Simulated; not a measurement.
# NaNiO2: where the electrons are

For NaNiO2 at its listed geometry, this session asks how the density differs from that of free atoms, which states sit where, how expansion changes the bonding charge and where a hole goes.

Computed with an electronic-structure code (DFT r2SCAN, scalar-relativistic, plane waves, PAW, unless a step's input says otherwise).

## (1) The system as given

Symmetry: P6_3/mmc, No. 194, hexagonal system. The conventional cell has a = 2.999 Å, b = 2.999 Å, c = 10.679 Å, α = 90.00°, β = 90.00°, γ = 120.00°. Na (site symmetry -6m2) has 6 O at 2.38 Å as nearest neighbours. Ni (site symmetry -3m) has 6 O at 2.02 Å as nearest neighbours. Around O (site symmetry 3m) lie 3 Ni at 2.02 Å and 3 Na at 2.38 Å.

As a file:

```xyz
8
Lattice="2.9988 0.0000 0.0000 -1.4994 2.5970 0.0000 0.0000 0.0000 10.6790" Properties=species:S:1:pos:R:3 pbc="T T T"
Na    0.0000    1.7313    8.0093
Na    1.4994    0.8657    2.6698
Ni    0.0000    0.0000    0.0000
Ni    0.0000    0.0000    5.3395
O     1.4994    0.8657    9.6420
O     0.0000    1.7313    1.0370
O     0.0000    1.7313    4.3025
O     1.4994    0.8657    6.3765
```

The structure comes from the Materials Project (structure only).

## (2) Ground state at the listed geometry

input.yaml reads:

```yaml
crystal:
  lattice:
    - [2.998778031, 0.0, 0.0]
    - [-1.4993890155, 2.5970179552, 0.0]
    - [0.0, 0.0, 10.679021]
  atoms:
    - { symbol: Na, position: [0.33333333, 0.66666667, 0.75] }
    - { symbol: Na, position: [0.66666667, 0.33333333, 0.25] }
    - { symbol: Ni, position: [0.0, 0.0, 0.0], spin: -2.0 }
    - { symbol: Ni, position: [0.0, 0.0, 0.5], spin: -2.0 }
    - { symbol: O, position: [0.66666667, 0.33333333, 0.902896] }
    - { symbol: O, position: [0.33333333, 0.66666667, 0.097104] }
    - { symbol: O, position: [0.33333333, 0.66666667, 0.402896] }
    - { symbol: O, position: [0.66666667, 0.33333333, 0.597104] }
magnetization:
  spin_polarized: true
basis:
  ecutwfc: 500
  fft_grid_basis: typed
kpoints:
  mp_grid: { grid: [9, 9, 4] }
hamiltonian:
  xc: r2scan
scf:
  occupations: { method: gaussian, width: 0.05 }
output:
  forces: true
  stress: true
  eigenvalues: true
  bader: true
  write_density: true
  volumetric_format: npy
  populations: true
  elf: true
```

Launch:

```sh
$ dft run input.yaml --threads 2 --pin off --max-ram 4096MiB --backend cpu --events-out ev --progress --plain --runs-dir out
```

Output, shortened:

```text
Warning: RAYON_NUM_THREADS=2 ignored (pool sized by the plan → 2); use --threads N
[...]
Pseudopotentials: kind: paw
Pseudopotential: Na, paw, valence charge 9, recommended cutoff 500 eV (meta_gga), Na.paw
Pseudopotential: Ni, paw, valence charge 18, recommended cutoff 500 eV (meta_gga), Ni.paw
Pseudopotential: O, paw, valence charge 6, recommended cutoff 500 eV (meta_gga), O.paw
Functional definition: r2SCAN
[...]
Crystal: 8 atoms, lattice volume = 83.167 Å³
Basis set: ecut = 500 eV, 2163 PW (Γ), exchange–correlation on 96×96×320 points (64 copies of the dense FFT grid, shifted against one another)
Bands: 50, of which v1, the nominal top of the filled ones, is band 39 counted from 1 (38 counted from 0)
[...]
  site symbol       q [e]    m [muB]
     0     Na      8.2541    -0.0134
     1     Na      8.2541    -0.0134
     2     Ni     16.7354    -0.9915
     3     Ni     16.7354    -0.9915
     4      O      6.9279     0.0057
     5      O      6.9279     0.0057
     6      O      6.9279     0.0057
     7      O      6.9279     0.0057
  spilling = 0.003967 (of n_electrons = 78.000000)
--- Bader charges: 8 sites ---
  site symbol  charge [e]  shift [e]    m [muB]
     0     Na      0.8642     0.0007    -0.0095
     1     Na      0.8642     0.0007    -0.0095
     2     Ni      1.3812     0.0079    -1.0263
     3     Ni      1.3812     0.0079    -1.0263
     4      O     -1.1227     0.0036     0.0179
     5      O     -1.1227     0.0036     0.0179
     6      O     -1.1227     0.0036     0.0179
     7      O     -1.1227     0.0036     0.0179
  estimated error of the sums over rays = 3.4e-4 e
```

Run time: 2.3 min. Hardware: 2 threads of Intel Xeon at 2.50GHz (Skylake/Cascade Lake), shared host; peak memory 0.78 GiB.

## (3) Density, ELF and deformation density

Density in a lattice plane of the grid's cell (edges 3.00 and 10.68 Å, at 0.333 of the third edge), which holds Na and O.

Ten even steps from ' ' (0.03 e/Å³) to '@' (18.61 e/Å³):
```
        ..  
      ..--..
        ..  
            
            
            
        ..  
      ..--..
        ..  
            
            
            
            
        ::  
      ::@@::
        ::  
            
            
            
            
```
Columns run along the first of these edges and rows up along the second, over one cell in 6 and 20 even steps from the bottom left corner. Atoms in the plane (fractional): Na at (0.67, 0.25), O at (0.67, 0.90), O at (0.67, 0.60).

ELF in the same plane.

Ten even steps from '0' (0.01) to '9' (0.86):
```
112998
505948
303999
000364
020000
000364
303999
505948
112998
111141
132000
575100
363000
010464
000726
010464
363000
575100
132000
111141
```
Columns run along the first of these edges and rows up along the second, over one cell in 6 and 20 even steps from the bottom left corner. Atoms in the plane (fractional): Na at (0.67, 0.25), O at (0.67, 0.90), O at (0.67, 0.60).

Both are smooth fields of the valence electrons: close to the nuclei they are not physical.

Spin density (up less down) in a lattice plane of the grid's cell (edges 3.00 and 10.68 Å, at 0.333 of the third edge), which holds Na and O.

Ten even steps from '0' (-0.12 e/Å³) to '9' (0.05 e/Å³):
```
676606
767989
666767
666666
666666
666666
666767
767989
676606
656767
656777
777666
676666
666666
666666
666666
676666
777666
656777
656767
```
Columns run along the first of these edges and rows up along the second, over one cell in 6 and 20 even steps from the bottom left corner. Atoms in the plane (fractional): Na at (0.67, 0.25), O at (0.67, 0.90), O at (0.67, 0.60).

The highest ELF values outside the cores: 0.88 beside O, off the lines to its neighbours, 0.6 Å from O; 0.84 in the shell around O, 0.7 Å from O.

The reference for the deformation density is the superposition of neutral spherical atoms (taken from a run stopped after its first cycle, not shown).

Deformation density: the crystal less neutral atoms. These are valence pseudo-densities (PAW): inside the atomic spheres they are not the true ones.

Deformation density in a lattice plane of the grid's cell (edges 3.00 and 10.68 Å, at 0.333 of the third edge), which holds Na and O.

Ten even steps from ' ' (-55.43 × 10⁻³ e/Å³) to '@' (254.69 × 10⁻³ e/Å³):
```
..  ..++##++
::  ::==  --
..  ::++@@++
..  ..::--::
      ......
..  ..::--::
..  ::++@@++
::  ::==  --
..  ..++##++
        ..  
..::..      
::==::      
..::::      
......  ..  
      ..::..
......  ..  
..::::      
::==::      
..::..      
        ..  
```
Columns run along the first of these edges and rows up along the second, over one cell in 6 and 20 even steps from the bottom left corner. Atoms in the plane (fractional): Na at (0.67, 0.25), O at (0.67, 0.90), O at (0.67, 0.60).

- Ni–O (2.02 Å): Δρ is about zero at the midpoint: little charge gathers at the midpoint.
- Na–O (2.38 Å): Δρ is +0.006 e/Å³ at the midpoint, so little bond charge builds up halfway.
- In all about 0.25 e an atom is rearranged against the free atoms.
- Bader charges: Na +0.86, Ni +1.38 and O −1.12 e.

## (4) Energy-resolved densities and projections

The windows are set from the levels of the base run, in eV from its Fermi level.

input.yaml reads:

```yaml
crystal:
  lattice:
    - [2.998778031, 0.0, 0.0]
    - [-1.4993890155, 2.5970179552, 0.0]
    - [0.0, 0.0, 10.679021]
  atoms:
    - { symbol: Na, position: [0.33333333, 0.66666667, 0.75], spin: -0.01 }
    - { symbol: Na, position: [0.66666667, 0.33333333, 0.25], spin: -0.01 }
    - { symbol: Ni, position: [0.0, 0.0, 0.0], spin: -1.0 }
    - { symbol: Ni, position: [0.0, 0.0, 0.5], spin: -1.0 }
    - { symbol: O, position: [0.66666667, 0.33333333, 0.902896], spin: 0.02 }
    - { symbol: O, position: [0.33333333, 0.66666667, 0.097104], spin: 0.02 }
    - { symbol: O, position: [0.33333333, 0.66666667, 0.402896], spin: 0.02 }
    - { symbol: O, position: [0.66666667, 0.33333333, 0.597104], spin: 0.02 }
magnetization:
  spin_polarized: true
basis:
  ecutwfc: 500
  fft_grid_basis: typed
kpoints:
  mp_grid: { grid: [9, 9, 4] }
hamiltonian:
  xc: r2scan
scf:
  occupations: { method: gaussian, width: 0.05 }
  n_extra_bands: 10
output:
  forces: true
  stress: false
  eigenvalues: true
  bader: false
  write_density: false
  volumetric_format: npy
  populations: true
  band_densities:
    - { e_range: [-0.25, 0.25] }
    - { e_range: [-1.2, 0.0] }
    - { e_range: [0.0, 1.2] }
    - { e_range: [-6.27, -4.17] }
    - { e_range: [-4.17, -2.08] }
    - { e_range: [1.48, 2.35] }
    - { e_range: [-6.28, 0.65] }
  dos:
    e_range: [-30, 8]
    de: 0.02
    method: { smearing: { sigma: 0.03, scheme: gaussian } }
    projected: { site_lists: { Na: [Na], Ni: [Ni], O: [O] } }
checkpoint:
  read: start.run
  write: ck
  compress: false
  write_wavefunctions: false
  write_every: 100000
```

Launch:

```sh
$ dft run input.yaml --threads 2 --pin off --max-ram 4096MiB --backend cpu --events-out ev --progress --plain --runs-dir out
```

Output, shortened:

```text
Warning: checkpoint.read: spin seed differs: saved bbb5a6b546be…, current 81b73ebe8e95…; the loaded state replaces the seed-built initial guess (but the starting_ns of a DFT+U solve that opens without the state's occupation matrices), so the run may converge into the producing seed's [...]
Warning: RAYON_NUM_THREADS=2 ignored (pool sized by the plan → 2); use --threads N
scf.n_extra_bands = 10 over 39 filled bands (N_el = 78.0): the run solves 49 bands
[...]
Pseudopotentials: kind: paw
Pseudopotential: Na, paw, valence charge 9, recommended cutoff 500 eV (meta_gga), Na.paw
[...]
  window                                       electrons  max residual (eV)  cut levels
  e_range: [-0.25, 0.25]             0.000000 + 2.179012             7.9e-5           0
  e_range: [-1.2, 0]                 2.160494 + 2.117284             4.5e-6           0
  e_range: [0, 1.2]                  0.000000 + 1.993827             1.2e-4           0
  e_range: [-6.27, -4.17]            4.506173 + 7.549383             2.1e-6           0
  e_range: [-4.17, -2.08]            6.972222 + 6.027778             2.0e-6           0
  e_range: [1.48, 2.35]              4.000000 + 0.000000             1.3e-4           0
  e_range: [-6.28, 0.65]           18.000000 + 22.000000             1.2e-4           0
```

Run time: 40 s. Hardware: 2 threads of Intel Xeon at 2.50GHz (Skylake/Cascade Lake), shared host; peak memory 0.74 GiB.

| window (eV from the Fermi level) | what it holds | electrons a cell | main Löwdin character |
| --- | --- | --- | --- |
| −6.3 to +0.7 eV | a separate group of bands | 40.00 | O 2p (55 %) and Ni 3d (45 %) |
| −6.3 to −4.2 eV | the lower third of the occupied valence band | 12.06 | O 2p (65 %) and Ni 3d (30 %) |
| −4.2 to −2.1 eV | the middle third of the occupied valence band | 13.00 | O 2p (60 %) and Ni 3d (35 %) |
| −1.2 to 0.0 eV | the filled states just under the Fermi level | 4.28 | Ni 3d (55 %) and O 2p (45 %) |
| −0.25 to +0.25 eV | the states at the Fermi level | 2.18 | O 2p (60 %) and Ni 3d (40 %) |
| 0.0 to +1.2 eV | the empty states just over the Fermi level | 1.99 | O 2p (60 %) and Ni 3d (35 %) |
| +1.5 to +2.4 eV | a separate group of bands | 4.00 | Ni 3d (70 %) and O 2p (30 %) |

Density of the states at the Fermi level, scaled to one electron a cell, in a lattice plane of the grid's cell (edges 3.00 and 10.68 Å, at 0.333 of the third edge), which holds Na and O.

Ten even steps from '0' (-0.09 × 10⁻³ per Å³) to '9' (146.55 × 10⁻³ per Å³):
```
000161
000393
000131
000000
000000
000000
000131
000393
000161
000000
000000
000000
000000
000000
000000
000000
000000
000000
000000
000000
```
Columns run along the first of these edges and rows up along the second, over one cell in 6 and 20 even steps from the bottom left corner. Atoms in the plane (fractional): Na at (0.67, 0.25), O at (0.67, 0.90), O at (0.67, 0.60).

Löwdin projections on the PAW files' atomic orbitals give O 2p (60 %) and Ni 3d (40 %). In space (atomic cells sized by Bader volumes) the density divides as O about 55 %, Ni about 45 % and Na little. Its net spin polarisation is −100 % (up less down). 

(Part 1 of 3 ends here.)
